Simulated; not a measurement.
# InGa2N3: interstitial F

What does interstitial F do to the electrons of InGa2N3 (Cmc2_1 host)? The defect is relaxed in a supercell and its densities are compared with the perfect crystal's.

Computed with an electronic-structure code (DFT PBE, scalar-relativistic, plane waves, PAW, unless a step's input says otherwise).

### Step 1. The starting structure

It takes space group Cmc2_1 (No. 36, orthorhombic). The conventional cell has a = 10.009 Å, b = 5.773 Å, c = 5.390 Å, α = 90.00°, β = 90.00°, γ = 90.00°. In (site symmetry m) is surrounded by 4 N at 2.18 to 2.19 Å. Ga (site symmetry 1) is surrounded by 4 N at 1.97 to 1.98 Å. Around N (site symmetry 1) lie 3 Ga at 1.97 to 1.98 Å and 1 In at 2.18 Å. N (site symmetry m) has 2 Ga at 1.97 Å and 2 In at 2.18 to 2.19 Å in its first shell of neighbours.

Coordinates:

```cif
data_structure
_symmetry_space_group_name_H-M 'P 1'
_symmetry_Int_Tables_number 1
_cell_length_a 7.9013
_cell_length_b 7.9013
_cell_length_c 11.3616
_cell_angle_alpha 103.518
_cell_angle_beta 108.916
_cell_angle_gamma 101.404
_cell_volume 622.91
loop_
_atom_site_label
_atom_site_type_symbol
_atom_site_fract_x
_atom_site_fract_y
_atom_site_fract_z
_atom_site_occupancy
In1 In 0.83479 0.00515 0.83994 1
In2 In 0.08479 0.50515 0.58994 1
In3 In 0.33479 0.00515 0.33994 1
In4 In 0.58479 0.50515 0.08994 1
In5 In 0.53506 0.25515 0.79021 1
In6 In 0.03506 0.25515 0.29021 1
In7 In 0.78506 0.75515 0.54021 1
In8 In 0.28506 0.75515 0.04021 1
Ga1 Ga 0.75031 0.17418 0.58355 1
Ga2 Ga 0.50030 0.67418 0.83355 1
Ga3 Ga 0.25030 0.17418 0.08355 1
Ga4 Ga 0.00030 0.67418 0.33355 1
Ga5 Ga 0.15936 0.33324 0.83355 1
Ga6 Ga 0.40937 0.83324 0.58355 1
Ga7 Ga 0.65937 0.33324 0.33355 1
Ga8 Ga 0.90936 0.83324 0.08355 1
Ga9 Ga 0.87098 0.58324 0.79517 1
Ga10 Ga 0.12098 0.08324 0.54517 1
Ga11 Ga 0.37098 0.58324 0.29517 1
Ga12 Ga 0.62098 0.08324 0.04517 1
Ga13 Ga 0.21192 0.92418 0.79517 1
Ga14 Ga 0.46192 0.42418 0.54517 1
Ga15 Ga 0.71192 0.92418 0.29517 1
Ga16 Ga 0.96192 0.42418 0.04517 1
N1 N 0.34669 0.00081 0.98699 1
N2 N 0.84669 0.00081 0.48699 1
N3 N 0.59669 0.50081 0.73699 1
N4 N 0.09669 0.50081 0.23699 1
N5 N 0.98618 0.64031 0.98699 1
N6 N 0.23618 0.14031 0.73699 1
N7 N 0.48618 0.64031 0.48699 1
N8 N 0.73618 0.14031 0.23699 1
N9 N 0.95776 0.39031 0.70857 1
N10 N 0.70775 0.89031 0.95857 1
N11 N 0.45775 0.39031 0.20857 1
N12 N 0.20775 0.89031 0.45857 1
N13 N 0.06826 0.25081 0.95857 1
N14 N 0.31826 0.75081 0.70857 1
N15 N 0.56826 0.25081 0.45857 1
N16 N 0.81826 0.75081 0.20857 1
N17 N 0.69513 0.30231 0.99743 1
N18 N 0.19513 0.30231 0.49743 1
N19 N 0.94513 0.80231 0.74743 1
N20 N 0.44512 0.80231 0.24743 1
N21 N 0.62757 0.05231 0.67988 1
N22 N 0.37757 0.55231 0.92988 1
N23 N 0.12757 0.05231 0.17988 1
N24 N 0.87757 0.55231 0.42988 1
```

The runs take a perfect supercell of 48 atoms; the defect goes to fractional position (0.083, 0.667, 0.167).

### Step 2. The perfect supercell

Contents of input.yaml:

```yaml
crystal:
  lattice:
    - [5.004341, 2.886521, 5.390303]
    - [5.004341, -2.886521, -5.390303]
    - [-5.004341, 8.659562, -5.390303]
  atoms:
    - { symbol: In, position: [0.834792, 0.005152, 0.839943] }
    - { symbol: In, position: [0.084791, 0.505152, 0.589944] }
    - { symbol: In, position: [0.334791, 0.005152, 0.339944] }
    - { symbol: In, position: [0.584791, 0.505152, 0.089944] }
    - { symbol: In, position: [0.535057, 0.255152, 0.790208] }
    - { symbol: In, position: [0.035057, 0.255152, 0.290208] }
    - { symbol: In, position: [0.785057, 0.755152, 0.540208] }
    - { symbol: In, position: [0.285057, 0.755152, 0.040208] }
    - { symbol: Ga, position: [0.750306, 0.174183, 0.583547] }
    - { symbol: Ga, position: [0.500305, 0.674182, 0.833547] }
    - { symbol: Ga, position: [0.250305, 0.174182, 0.083547] }
    - { symbol: Ga, position: [0.000305, 0.674182, 0.333547] }
    - { symbol: Ga, position: [0.159365, 0.333242, 0.833547] }
    - { symbol: Ga, position: [0.409366, 0.833243, 0.583547] }
    - { symbol: Ga, position: [0.659366, 0.333243, 0.333547] }
    - { symbol: Ga, position: [0.909365, 0.833242, 0.083547] }
    - { symbol: Ga, position: [0.870982, 0.583242, 0.795165] }
    - { symbol: Ga, position: [0.120983, 0.083242, 0.545165] }
    - { symbol: Ga, position: [0.370983, 0.583243, 0.295165] }
    - { symbol: Ga, position: [0.620984, 0.083243, 0.045165] }
    - { symbol: Ga, position: [0.211922, 0.924182, 0.795165] }
    - { symbol: Ga, position: [0.461923, 0.424182, 0.545165] }
    - { symbol: Ga, position: [0.711923, 0.924182, 0.295165] }
    - { symbol: Ga, position: [0.961923, 0.424182, 0.045165] }
    - { symbol: "N", position: [0.346685, 0.00081, 0.986993] }
    - { symbol: "N", position: [0.846686, 0.000811, 0.486993] }
    - { symbol: "N", position: [0.596686, 0.500811, 0.736993] }
    - { symbol: "N", position: [0.096686, 0.500811, 0.236993] }
    - { symbol: "N", position: [0.986181, 0.640306, 0.986993] }
    - { symbol: "N", position: [0.236181, 0.140306, 0.736993] }
    - { symbol: "N", position: [0.486182, 0.640306, 0.486993] }
    - { symbol: "N", position: [0.736181, 0.140306, 0.236993] }
    - { symbol: "N", position: [0.957755, 0.390307, 0.708566] }
    - { symbol: "N", position: [0.707754, 0.890306, 0.958566] }
    - { symbol: "N", position: [0.457755, 0.390306, 0.208566] }
    - { symbol: "N", position: [0.207754, 0.890306, 0.458566] }
    - { symbol: "N", position: [0.068259, 0.250811, 0.958566] }
    - { symbol: "N", position: [0.318258, 0.75081, 0.708566] }
    - { symbol: "N", position: [0.568259, 0.250811, 0.458566] }
    - { symbol: "N", position: [0.818259, 0.75081, 0.208566] }
    - { symbol: "N", position: [0.695126, 0.302306, 0.99743] }
    - { symbol: "N", position: [0.195126, 0.302306, 0.49743] }
    - { symbol: "N", position: [0.945126, 0.802306, 0.74743] }
    - { symbol: "N", position: [0.445125, 0.802306, 0.24743] }
    - { symbol: "N", position: [0.62757, 0.052306, 0.679875] }
    - { symbol: "N", position: [0.377571, 0.552306, 0.929875] }
    - { symbol: "N", position: [0.12757, 0.052306, 0.179875] }
    - { symbol: "N", position: [0.877571, 0.552306, 0.429875] }
basis:
  ecutwfc: 420
  fft_grid_basis: typed
kpoints:
  mp_grid: { grid: [2, 2, 2] }
hamiltonian:
  xc: pbe
  pseudopotentials: { kind: paw }
scf:
  occupations: { method: gaussian, width: 0.05 }
output:
  forces: true
  stress: false
  eigenvalues: true
  bader: false
  write_density: true
  volumetric_format: npy
```

The run is started by

```console
> dft run input.yaml --threads 8 --pin off --max-ram 16384MiB --backend cpu --events-out ev --progress --plain --runs-dir out
```

Log, shortened:

```text
Warning: the atoms were moved onto the symmetric positions of the space group found under crystal.symmetry.tolerance 1.0e-5 (fractional; no operation is sought that the atoms, as they stand in a round, miss by more than twice it, and no atom is moved by as much as it), and the run uses [...]
Warning: RAYON_NUM_THREADS=8 ignored (pool sized by the plan → 8); use --threads N
[...]
Pseudopotentials: kind: paw
Pseudopotential: In, paw, valence charge 13, recommended cutoff 420 eV (normal), In.paw
Pseudopotential: Ga, paw, valence charge 13, recommended cutoff 420 eV (normal), Ga.paw
Pseudopotential: N, paw, valence charge 5, recommended cutoff 420 eV (normal), N.paw
Functional definition: PBE
[...]
Crystal: 48 atoms, lattice volume = 622.909 Å³
[...]
SCF iter   1: F=—  HF=-114538.974429 eV  |F-HF|=—  |Δ(HF+E_count)|=         —  Δρ=1.65e-3  dr2=1.30e-2  ethr=1.77e-3  ⟨swp⟩=6.2  Hψ=5848  notcnv=0  defer=2
[...]
SCF iter   7: F=-114538.977252 eV  HF=-114538.977252 eV  |F-HF|=5.75e-9  |Δ(HF+E_count)|=   2.81e-7  Δρ=1.45e-6  dr2=1.53e-8  ethr=2.31e-11  ⟨swp⟩=8.8  Hψ=5736  notcnv=0
[...]
SCF converged after 7 iterations
Free energy (F): -114538.977252 eV
[...]
E sigma→0 (E₀):  -114538.977252 eV
Fermi energy:    9.802340 eV
[...]
--- Forces (eV/Å), atoms counted from 1 ---
  atom   1  In    -0.00000000     0.00202008     0.00173531
  atom   2  In     0.00000000     0.00202008     0.00173531
  atom   3  In    -0.00000000     0.00202008     0.00173531
  atom   4  In     0.00000000     0.00202008     0.00173531
  atom   5  In     0.00000000    -0.00255523     0.00163889
  atom   6  In     0.00000000    -0.00255523     0.00163889
  atom   7  In     0.00000000    -0.00255523     0.00163889
  atom   8  In     0.00000000    -0.00255523     0.00163889
[...]
--- Band table (eV; the first three rows and the last of 6) ---
[...]
```

Wall time 6.3 s (8 threads of Intel Xeon Platinum 8375C at 2.90GHz (Ice Lake), shared host); peak memory 4.6 GiB.

### Step 3. Relaxing the defect cell

Atoms within 3.2 Å of the site are nudged at random by about 0.03 Å, and the nearest get small starting moments, so that symmetry and spin can break.

Contents of input.yaml:

```yaml
crystal:
  lattice:
    - [5.004341, 2.886521, 5.390303]
    - [5.004341, -2.886521, -5.390303]
    - [-5.004341, 8.659562, -5.390303]
  atoms:
    - { symbol: In, position: [0.834792, 0.005152, 0.839943] }
    - { symbol: In, position: [0.084791, 0.505152, 0.589944] }
    - { symbol: In, position: [0.3380057211, 0.0016892464, 0.3435665044] }
    - { symbol: In, position: [0.584791, 0.505152, 0.089944] }
    - { symbol: In, position: [0.535057, 0.255152, 0.790208] }
    - { symbol: In, position: [0.035057, 0.255152, 0.290208] }
    - { symbol: In, position: [0.785057, 0.755152, 0.540208] }
    - { symbol: In, position: [0.2851289359, 0.755029864, 0.0409560789] }
    - { symbol: Ga, position: [0.750306, 0.174183, 0.583547] }
    - { symbol: Ga, position: [0.500305, 0.674182, 0.833547] }
    - { symbol: Ga, position: [0.250305, 0.174182, 0.083547] }
    - { symbol: Ga, position: [0.0020572707, 0.6770204729, 0.3368687247] }
    - { symbol: Ga, position: [0.159365, 0.333242, 0.833547] }
    - { symbol: Ga, position: [0.409366, 0.833243, 0.583547] }
    - { symbol: Ga, position: [0.659366, 0.333243, 0.333547] }
    - { symbol: Ga, position: [0.9166257871, 0.8325543858, 0.088640923] }
    - { symbol: Ga, position: [0.870982, 0.583242, 0.795165] }
    - { symbol: Ga, position: [0.120983, 0.083242, 0.545165] }
    - { symbol: Ga, position: [0.3661271691, 0.5824925314, 0.298975277] }
    - { symbol: Ga, position: [0.620984, 0.083243, 0.045165] }
    - { symbol: Ga, position: [0.211922, 0.924182, 0.795165] }
    - { symbol: Ga, position: [0.461923, 0.424182, 0.545165] }
    - { symbol: Ga, position: [0.711923, 0.924182, 0.295165] }
    - { symbol: Ga, position: [0.9642675049, 0.4245028138, 0.0482269073], spin: 0.5 }
    - { symbol: "N", position: [0.346685, 0.00081, 0.986993] }
    - { symbol: "N", position: [0.846686, 0.000811, 0.486993] }
    - { symbol: "N", position: [0.596686, 0.500811, 0.736993] }
    - { symbol: "N", position: [0.0963693369, 0.5090601851, 0.2380652634], spin: 0.5 }
    - { symbol: "N", position: [0.9818465863, 0.6447393143, 0.9897565243], spin: 0.5 }
    - { symbol: "N", position: [0.236181, 0.140306, 0.736993] }
    - { symbol: "N", position: [0.486182, 0.640306, 0.486993] }
    - { symbol: "N", position: [0.736181, 0.140306, 0.236993] }
    - { symbol: "N", position: [0.957755, 0.390307, 0.708566] }
    - { symbol: "N", position: [0.707754, 0.890306, 0.958566] }
    - { symbol: "N", position: [0.457755, 0.390306, 0.208566] }
    - { symbol: "N", position: [0.2110936089, 0.8865532135, 0.4579172183] }
    - { symbol: "N", position: [0.068259, 0.250811, 0.958566] }
    - { symbol: "N", position: [0.318258, 0.75081, 0.708566] }
    - { symbol: "N", position: [0.568259, 0.250811, 0.458566] }
    - { symbol: "N", position: [0.8187679282, 0.7542759819, 0.2042678677] }
    - { symbol: "N", position: [0.695126, 0.302306, 0.99743] }
    - { symbol: "N", position: [0.195126, 0.302306, 0.49743] }
    - { symbol: "N", position: [0.945126, 0.802306, 0.74743] }
    - { symbol: "N", position: [0.4455424036, 0.7992570195, 0.2452826869] }
    - { symbol: "N", position: [0.62757, 0.052306, 0.679875] }
    - { symbol: "N", position: [0.377571, 0.552306, 0.929875] }
    - { symbol: "N", position: [0.1319404366, 0.0513092901, 0.1794555592] }
    - { symbol: "N", position: [0.877571, 0.552306, 0.429875] }
    - { symbol: F, position: [0.0814890534, 0.6670918034, 0.165238862], spin: 0.5 }
magnetization:
  spin_polarized: true
basis:
  ecutwfc: 420
  fft_grid_basis: typed
kpoints:
  mp_grid: { grid: [2, 2, 2] }
hamiltonian:
  xc: pbe
  pseudopotentials: { kind: paw }
scf:
  occupations: { method: gaussian, width: 0.05 }
output:
  forces: true
  stress: false
  eigenvalues: false
  bader: false
  write_density: false
  volumetric_format: npy
  populations: true
relax:
  adjacent_minimum: "off"
  max_steps: 30
  f_tol: 0.05
```

The run is started by

```console
> dft run input.yaml --threads 8 --pin off --max-ram 16384MiB --backend cpu --events-out ev --progress --plain --runs-dir out
```

Log:

```text
settings of this run that can trade accuracy for cost: output.eigenvalues: false. Do not mix this run's numbers with those of runs without the same settings; the input reference describes each key
Warning: RAYON_NUM_THREADS=8 ignored (pool sized by the plan → 8); use --threads N
Engine: dft, x86_64-unknown-linux-gnu
Pseudopotentials: kind: paw
Pseudopotential: In, paw, valence charge 13, recommended cutoff 420 eV (normal), In.paw
Pseudopotential: Ga, paw, valence charge 13, recommended cutoff 420 eV (normal), Ga.paw
Pseudopotential: N, paw, valence charge 5, recommended cutoff 420 eV (normal), N.paw
Pseudopotential: F, paw, valence charge 7, recommended cutoff 420 eV (normal), F.paw
Functional definition: PBE
  parameter kappa = 0.804
  parameter beta = 0.06672455060314922
  exchange = pbe_x(kappa = kappa, mu = beta*pi^2/3)
  correlation = pbe_c(beta = beta)
Crystal: 49 atoms, lattice volume = 622.909 Å³
Basis set: ecut = 420 eV, 12117 PW (Γ), exchange–correlation on 108×108×160 points (8 copies of the dense FFT grid, shifted against one another)
Bands: 270, of which v1, the nominal top of the filled ones, is band 220 counted from 1 (219 counted from 0)
Symmetry: 1 space group operations
Space group: P1 (ITA 1), of the structure as read, at distance tolerance 8.5e-5 Å
Magnetic group: BNS 1.1 (UNI 1), of the structure as read, at distance tolerance 8.5e-5 Å
k-points: 8
Non-local potential: In, projectors of the file, l = 0: 2, l = 1: 2, l = 2: 2, l = 3: 2
Non-local potential: Ga, projectors of the file, l = 0: 2, l = 1: 2, l = 2: 3, l = 3: 1
Non-local potential: N, projectors of the file, l = 0: 2, l = 1: 2, l = 2: 1
Non-local potential: F, projectors of the file, l = 0: 2, l = 1: 2, l = 2: 1
PAW form: soft (Blöchl's): semilocal exchange-correlation on the pseudo side does not see the compensation charge
PAW one-centre angular grid: In, 590 points (default); XC on 64 Gauss nodes
PAW one-centre angular grid: Ga, 590 points (default); XC on 64 Gauss nodes
PAW one-centre angular grid: N, 110 points (default); XC on 64 Gauss nodes
PAW one-centre angular grid: F, 110 points (default); XC on 64 Gauss nodes
Initial density: superposition of atomic densities (chi_scale 0.1, normalization cell, long waves kept (reshape's long-wave potential 0.78 eV rms))
Starting moments: Σ|m| = 2 μB on 4 of 49 sites
Initial wavefunctions: pseudopotential atomic-orbital guess
Functional: x = pbe(κ = 0.804, μ = 0.2195149727645171), c = pbe(β = 0.06672455060314922)
SCF iter   1: F=—  HF=-115390.199006 eV  |F-HF|=—  |Δ(HF+E_count)|=         —  Δρ=1.04e-1 (↑1.04e-1 ↓9.27e-2)  dr2=4.25e2  dr2_m=1.00e0  M=0.127 μB ∫|m|=0.419 μB  β_m=0.30  ethr=3.10e-3  ⟨swp⟩=6.0  Hψ=14951  notcnv=0  defer=3
preconditioner: auto → Kerker (q_TF=auto, 2.574 Å⁻¹)  [metal: Δε(μ)=0.034 eV  Ē_g=16.176 eV  σ=0.050 eV  W_gap=0.36  n_scr=180 (ndim 8)  ℏωp=31.2 eV  f_vac=0.000  D(μ)=7.17/eV (n_scr^D=32)]
spin=Collinear: Kerker preconditioning applied to the charge; magnetization (m = ρ↑ − ρ↓) channel mixes plain (no charge-response kernel on spin).
SCF iter   2: F=—  HF=-115349.582769 eV  |F-HF|=—  |Δ(HF+E_count)|=    4.06e1  Δρ=3.69e-2 (↑3.40e-2 ↓3.69e-2)  dr2=3.84e1  dr2_m=4.01e-1  M=0.400 μB ∫|m|=0.570 μB  β_m=0.30  ethr=3.10e-3  ⟨swp⟩=4.9  Hψ=11373  notcnv=0  defer=672
SCF iter   3: F=—  HF=-115345.119212 eV  |F-HF|=—  |Δ(HF+E_count)|=    4.46e0  Δρ=2.38e-2 (↑2.21e-2 ↓2.38e-2)  dr2=2.15e1  dr2_m=1.99e-1  M=0.471 μB ∫|m|=0.607 μB  β_m=0.30  ethr=3.10e-3  ⟨swp⟩=2.1  Hψ=8586  notcnv=0  defer=711
SCF iter   4: F=—  HF=-115341.589813 eV  |F-HF|=—  |Δ(HF+E_count)|=    3.53e0  Δρ=1.18e-2 (↑1.18e-2 ↓1.17e-2)  dr2=7.57e0  dr2_m=1.10e-1  M=0.709 μB ∫|m|=0.792 μB  β_m=0.30  ethr=3.10e-3  ⟨swp⟩=2.6  Hψ=8453  notcnv=0  defer=708
SCF iter   5: F=—  HF=-115340.487663 eV  |F-HF|=—  |Δ(HF+E_count)|=    1.10e0  Δρ=7.74e-3 (↑7.74e-3 ↓5.25e-3)  dr2=2.31e0  dr2_m=6.13e-2  M=0.750 μB ∫|m|=0.828 μB  β_m=0.30  ethr=1.72e-3  ⟨swp⟩=3.1  Hψ=5128  notcnv=0  defer=708
[... 121 lines left out ...]
    - { symbol: Ga, position: [0.6195404721226773, 0.08003144985262409, 0.04482677542467191] }
    - { symbol: Ga, position: [0.211018389909291, 0.9219181173051988, 0.7956087017801158] }
    - { symbol: Ga, position: [0.4600806983552064, 0.4238318842350369, 0.5444543399587239] }
    - { symbol: Ga, position: [0.7142460293503575, 0.9219565463641362, 0.29579853086039304] }
    - { symbol: Ga, position: [0.9598287840864884, 0.42047838860752307, 0.043663573123464416] }
    - { symbol: N, position: [0.34470135477323166, -0.002657535868229033, 0.9876239578067874] }
    - { symbol: N, position: [0.8487100069216934, 0.0005143985464388656, 0.4878164437063385] }
    - { symbol: N, position: [0.5929675946200207, 0.4980461049237779, 0.7351124157519086] }
    - { symbol: N, position: [0.09386440748901534, 0.48033946307458786, 0.23660578932872384] }
    - { symbol: N, position: [0.976770907466531, 0.6299231509991055, 0.9746390035186001] }
    - { symbol: N, position: [0.23774014676175925, 0.14009888482256805, 0.7396206892829039] }
    - { symbol: N, position: [0.4853233384830121, 0.6397555737631905, 0.48694010262636334] }
    - { symbol: N, position: [0.733652473152771, 0.13754405169273826, 0.23690290376200482] }
    - { symbol: N, position: [0.9578005678797026, 0.3880184832061719, 0.7046115723479911] }
    - { symbol: N, position: [0.7071722589497855, 0.8885367607592634, 0.957740306266202] }
    - { symbol: N, position: [0.4582872138798531, 0.3891378023911241, 0.20786333735381987] }
    - { symbol: N, position: [0.20973378766110073, 0.8921078795665554, 0.46340142577260846] }
    - { symbol: N, position: [0.06634162104640612, 0.2486885303908003, 0.955503569951198] }
    - { symbol: N, position: [0.31799619565881726, 0.7492840616482535, 0.7090856757047963] }
    - { symbol: N, position: [0.5713516694803034, 0.2540877719666276, 0.45983115163573135] }
    - { symbol: N, position: [0.8088245397069986, 0.7464093029464941, 0.20610360299179536] }
    - { symbol: N, position: [0.6924811812625424, 0.2997896314972912, 0.9972454599936367] }
    - { symbol: N, position: [0.1948557733274953, 0.3001128906130563, 0.49875971080472514] }
    - { symbol: N, position: [0.9428832392652791, 0.8003305502799494, 0.7442507163502097] }
    - { symbol: N, position: [0.45592267618254434, 0.8024307657023968, 0.2507852864692843] }
    - { symbol: N, position: [0.6287130125371505, 0.0522146644050117, 0.6803315184073151] }
    - { symbol: N, position: [0.3751915368601768, 0.551932805981356, 0.9297979022375547] }
    - { symbol: N, position: [0.1264551551500157, 0.06052216964576987, 0.1772761378943184] }
    - { symbol: N, position: [0.8780166103127629, 0.5520502466066963, 0.4284294876709374] }
    - { symbol: F, position: [0.12659404881603764, 0.76391425591726, 0.20930745678389545] }
--- Löwdin populations: 49 sites ---
  site symbol       q [e]    m [muB]
     0     In     12.0415    -0.0003
     1     In     12.0415    -0.0002
     2     In     11.9930    -0.0019
     3     In     12.0414    -0.0005
     4     In     12.0416    -0.0000
     5     In     12.0481    -0.0001
     6     In     12.0402    -0.0001
     7     In     12.0281    -0.0007
     8     Ga     12.2706     0.0002
     9     Ga     12.2710     0.0001
    10     Ga     12.2719    -0.0031
    11     Ga     12.2299    -0.0011
    12     Ga     12.2686    -0.0000
    13     Ga     12.2768    -0.0000
    14     Ga     12.2707    -0.0003
    15     Ga     12.2372    -0.0029
    16     Ga     12.2763    -0.0004
    17     Ga     12.2746     0.0001
    18     Ga     12.2621    -0.0028
    19     Ga     12.2674    -0.0004
    20     Ga     12.2687    -0.0001
    21     Ga     12.2718    -0.0001
    22     Ga     12.2799    -0.0005
    23     Ga     12.2628    -0.0030
    24      N      5.7451     0.0033
    25      N      5.7502     0.0003
    26      N      5.7495    -0.0004
    27      N      5.7082     0.0998
    28      N      5.7306     0.0113
    29      N      5.7506    -0.0006
    30      N      5.7471    -0.0008
    31      N      5.7473     0.0057
    32      N      5.7518     0.0009
    33      N      5.7464    -0.0006
    34      N      5.7478     0.0066
    35      N      5.7499     0.0045
    36      N      5.7466     0.0103
    37      N      5.7490    -0.0007
    38      N      5.7477     0.0006
    39      N      5.7456     0.0076
    40      N      5.7784     0.0000
    41      N      5.7813     0.0060
    42      N      5.7821    -0.0001
    43      N      5.7604     0.0123
    44      N      5.7821    -0.0011
    45      N      5.7813    -0.0000
    46      N      5.7465     0.1322
    47      N      5.7793     0.0000
    48      F      7.4173     0.0383
  spilling = 0.002146 (of n_electrons = 439.000000)
settings of this run that can trade accuracy for cost: output.eigenvalues: false. Do not mix this run's numbers with those of runs without the same settings; the input reference describes each key
```

Wall time 2.4 min (8 threads of Intel Xeon Platinum 8375C at 2.90GHz (Ice Lake), shared host); peak memory 6.6 GiB.

```
step  energy from step 1 (eV)  largest force component (eV/Å)
   1                    0.000                           5.489
   2                   -2.260                           2.712
   3                   -3.198                           1.817
   4                   -3.623                           1.358
   5                   -3.870                           0.515
   6                   -3.899                           0.078
   7                   -3.900                           0.034
```

[end of part 1 of 3]
